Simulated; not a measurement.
# SiAsH₃ (triplet): correlated methods under varied settings at a displaced geometry (v2), part 2 of 2

Gaussian basis; the settings change from run to run.

## Step 9: CCSD(T)/def2-SVP

File in.yaml:

```yaml
crystal:
  periodic: [false, false, false]
  atoms:
    - {symbol: Si, position_ang: [0.118417, -0.122181, 1.667802]}
    - {symbol: As, position_ang: [-0.046457, 0.053189, -0.672423]}
    - {symbol: H, position_ang: [-1.173720, 0.535451, 2.235473]}
    - {symbol: H, position_ang: [1.317158, 0.480175, 2.253688]}
    - {symbol: H, position_ang: [0.010209, -1.564771, -0.979053]}
basis:
  gaussian: {orbitals: def2-SVP, fitting: {mean_field: def2-universal-jkfit}, point_charges: [{charge: 0.50, position_ang: [5.175, 0.537, -0.707]}]}
magnetization: {spin_polarized: true, initial_magnetization: 2}
hamiltonian: {xc: {name: PBE}}
correlation: {method: ccsd_t, electrons: outside_noble_gas}
scf: {lower_state_search: light}
output: {forces: true}
```

On the command line:

```bash
> dft run in.yaml --threads 1 --pin off --events-out ev --progress --plain --max-ram 2393MiB
```

The log of the run:

```text
Functional definition: PBE
  name "PBE"
  cite "Perdew, Burke & Ernzerhof, Phys. Rev. Lett. 77, 3865 (1996) doi:10.1103/PhysRevLett.77.3865"
  parent pbe
  parameter kappa = 0.804
  parameter beta = 0.06672455060314922
  exchange = pbe_x(kappa = kappa, mu = beta*pi^2/3)
  correlation = pbe_c(beta = beta)
448 factors; integrals over basis functions are off by at most 4.5e-1 eV
mean field evaluation 1: about -68741.5553 eV, gradient 1.1e1 eV
mean field evaluation 2: about -68741.5523 eV, gradient 1.1e1 eV
mean field evaluation 4: about -68742.1855 eV, gradient 3.6e0 eV
mean field evaluation 8: about -68742.2843 eV, gradient 5.2e-2 eV
mean field evaluation 16: about -68742.2843 eV, gradient 1.2e-5 eV
mean field -68742.28434229 eV, -2526.2323543853 hartree, gradient 5.3e-6 eV, S^2 2.003673; 0 other end points of the search recorded, 0 dependent functions left out
19 core orbitals not correlated: weight in the atoms' cores, before any rotation towards them, 1.000 or more for the frozen orbitals, at most 0.000 for the correlated occupied ones
reference -68693.05297492 eV, -2524.4231350045 hartree; 7, 5 occupied and 39, 41 virtual orbitals, 448 factors
second order -5.17606780 eV of doubles, -0.36229743 eV of singles
cycle   1  -6.11579424 eV  change   -5.8e-1 eV  update   6.6e-2
cycle   2  -6.32907875 eV  change   -2.1e-1 eV  update   2.4e-2
cycle   3  -6.38123970 eV  change   -5.2e-2 eV  update   8.7e-3
cycle   4  -6.38350519 eV  change   -2.3e-3 eV  update   3.5e-3
cycle   5  -6.38393922 eV  change   -4.3e-4 eV  update   1.4e-3
cycle   6  -6.38395707 eV  change   -1.8e-5 eV  update   5.4e-4
cycle   7  -6.38411661 eV  change   -1.6e-4 eV  update   2.1e-4
cycle   8  -6.38415136 eV  change   -3.5e-5 eV  update   9.5e-5
cycle   9  -6.38413894 eV  change    1.2e-5 eV  update   4.6e-5
cycle  10  -6.38413895 eV  change   -6.0e-9 eV  update   2.1e-5
cycle  11  -6.38414009 eV  change   -1.1e-6 eV  update   9.8e-6
cycle  12  -6.38413936 eV  change    7.2e-7 eV  update   5.2e-6
cycle  13  -6.38413770 eV  change    1.7e-6 eV  update   2.7e-6
perturbative correction -0.19673526 eV, -0.0072298876 hartree
the calculation of the forces begins
Total energy: -68699.63384788 eV, -2524.6649776255 hartree
Atom 0 at     0.118417    -0.122181     1.667802 Å, force    -1.478930    -0.125186     0.504904 eV/Å
Atom 1 at    -0.046457     0.053189    -0.672423 Å, force     0.169060    -1.418138    -0.787305 eV/Å
Atom 2 at    -1.173720     0.535451     2.235473 Å, force     0.960231    -0.363611    -0.235938 eV/Å
Atom 3 at     1.317158     0.480175     2.253688 Å, force     0.410355     0.363552     0.140414 eV/Å
Atom 4 at     0.010209    -1.564771    -0.979053 Å, force    -0.058903     1.539582     0.380249 eV/Å
Dipole moment:    -0.049593    -0.063632     0.047115 e Å
```

It took 7.5 s on 1 thread of Arm Neoverse V2, shared host.

From the report: ⟨S²⟩ of the determinant 2.004 (pure triplet: 2.00); correlation -6.5809 eV; T1 0.025; largest double amplitude 0.07. The orbitals are Kohn-Sham ones, so correlation energy and T1 don't compare with those on Hartree-Fock orbitals.

## Step 10: CCSD(T) on ROHF/def2-mTZVP

File in.yaml:

```yaml
crystal:
  periodic: [false, false, false]
  atoms:
    - {symbol: Si, position_ang: [0.118417, -0.122181, 1.667802]}
    - {symbol: As, position_ang: [-0.046457, 0.053189, -0.672423]}
    - {symbol: H, position_ang: [-1.173720, 0.535451, 2.235473]}
    - {symbol: H, position_ang: [1.317158, 0.480175, 2.253688]}
    - {symbol: H, position_ang: [0.010209, -1.564771, -0.979053]}
basis:
  gaussian: {orbitals: def2-mTZVP}
magnetization: {spin_polarized: false, initial_magnetization: 2}
correlation: {method: ccsd_t, electrons: valence}
accuracy: high
scf: {omitted_lower_state_checks: [cluster_reference]}
```

The command is unchanged.

The log of the run:

```text
Functional definition: HF
  name "HF"
  cite "Fock, Z. Phys. 61, 126 (1930) doi:10.1007/BF01340294"
  parent pbe
  exchange = exact_x
  correlation = 0
these checks for a lower state are left out or cut short: cluster_reference
1177 factors; integrals over basis functions are off by at most 4.8e-9 eV
mean field evaluation 1: about -68702.6324 eV, gradient 9.8e0 eV
mean field evaluation 2: about -68702.6375 eV, gradient 9.8e0 eV
mean field evaluation 4: about -68703.6328 eV, gradient 1.9e0 eV
mean field evaluation 8: about -68703.6480 eV, gradient 3.5e-4 eV
mean field -68703.64803954 eV, -2524.8124964480 hartree, gradient 3.2e-8 eV, S^2 2.000000; 0 other end points of the search recorded, 0 dependent functions left out
14 core orbitals not correlated: weight in the atoms' cores, before any rotation towards them, 1.000 or more for the frozen orbitals, at most 0.000 for the correlated occupied ones
reference -68703.64803954 eV, -2524.8124964480 hartree; 12, 10 occupied and 41, 43 virtual orbitals, 1177 factors
second order -7.26252001 eV of doubles, -0.08407274 eV of singles
cycle   1  -7.72078830 eV  change   -3.7e-1 eV  update   8.1e-2
cycle   2  -8.10179169 eV  change   -3.8e-1 eV  update   3.1e-2
cycle   3  -8.12943435 eV  change   -2.8e-2 eV  update   1.3e-2
cycle   4  -8.13160844 eV  change   -2.2e-3 eV  update   5.2e-3
cycle   5  -8.13212558 eV  change   -5.2e-4 eV  update   2.3e-3
cycle   6  -8.13104986 eV  change    1.1e-3 eV  update   9.1e-4
cycle   7  -8.13152956 eV  change   -4.8e-4 eV  update   4.1e-4
cycle   8  -8.13157594 eV  change   -4.6e-5 eV  update   1.5e-4
cycle   9  -8.13156703 eV  change    8.9e-6 eV  update   6.4e-5
cycle  10  -8.13155985 eV  change    7.2e-6 eV  update   2.2e-5
cycle  11  -8.13155560 eV  change    4.2e-6 eV  update   9.6e-6
cycle  12  -8.13155677 eV  change   -1.2e-6 eV  update   4.0e-6
cycle  13  -8.13155485 eV  change    1.9e-6 eV  update   1.8e-6
cycle  14  -8.13155398 eV  change    8.8e-7 eV  update   7.7e-7
cycle  15  -8.13155367 eV  change    3.1e-7 eV  update   4.2e-7
cycle  16  -8.13155370 eV  change   -2.6e-8 eV  update   2.3e-7
cycle  17  -8.13155374 eV  change   -4.4e-8 eV  update   1.2e-7
cycle  18  -8.13155374 eV  change   -1.4e-9 eV  update   6.6e-8
cycle  19  -8.13155375 eV  change   -8.4e-9 eV  update   3.6e-8
cycle  20  -8.13155375 eV  change    6.6e-9 eV  update   2.4e-8
cycle  21  -8.13155387 eV  change   -1.3e-7 eV  update   8.3e-8
cycle  22  -8.13155390 eV  change   -2.3e-8 eV  update   2.8e-8
cycle  23  -8.13155391 eV  change   -1.8e-8 eV  update   9.9e-9
cycle  24  -8.13155392 eV  change   -2.3e-9 eV  update   4.3e-9
cycle  25  -8.13155392 eV  change  -9.7e-10 eV  update   1.8e-9
perturbative correction -0.25612306 eV, -0.0094123487 hartree
Total energy: -68712.03571652 eV, -2525.1207378915 hartree
Checks for a lower state left out: cluster_reference
```

Run time: 12 s. Hardware: 1 thread of Arm Neoverse V2, shared host; peak memory 0.35 GiB.

From the report: correlation -8.3877 eV; T1 0.017; largest double amplitude 0.04.

## Step 11: All runs side by side

Where basis and cores are those of an earlier UCCSDT(Q)/cc-pVDZ run (-68709.2558 eV), and the state is the same kind, the miss against it is given. † marks a result that the program doubts.

```tsv
level	correlated	functions	energy (eV)	from UCCSDT(Q) (meV)	time
CASSCF(6,7)/6-31G		48	-68693.6959		1.9 s
CCSDT(Q)/STO-3G (on PBE orbitals)	outside noble gas	30	-67936.6495		2.8 s
MP2 on UHF/cc-pVDZ	valence	60	-68708.4077		1.9 s
BCCD on UHF/STO-3G	valence	30	-67936.9695		0.48 s
NEVPT2(2,3)/6-31G †	outside noble gas	48	-68695.1891		3 s
BCCD on UHF/cc-pVDZ	outside noble gas	60	-68709.0366	219.2	3 s
CCSD(T) on ROHF/def2-mTZVP	outside noble gas	67	-68709.1485		8 s
CCSD(T)/def2-SVP (beside a point charge, on PBE orbitals)	outside noble gas	65	-68699.6338		7.5 s
CCSD(T) on ROHF/def2-mTZVP	valence	67	-68712.0357		12 s
```

## Step 12: Summary of results

The summary covers parts 1 to 2.

| quantity | value |
| --- | --- |
| runs | 9 |
| quickest | BCCD on UHF/STO-3G, 0.48 s |
| slowest | CCSD(T) on ROHF/def2-mTZVP, 12 s |

Total energies in different bases, with other cores or another treatment of relativity can't be set against each other. CCSD(T) on ROHF/def2-mTZVP took 25 times as long as BCCD on UHF/STO-3G; the jobs differ in more than the method.
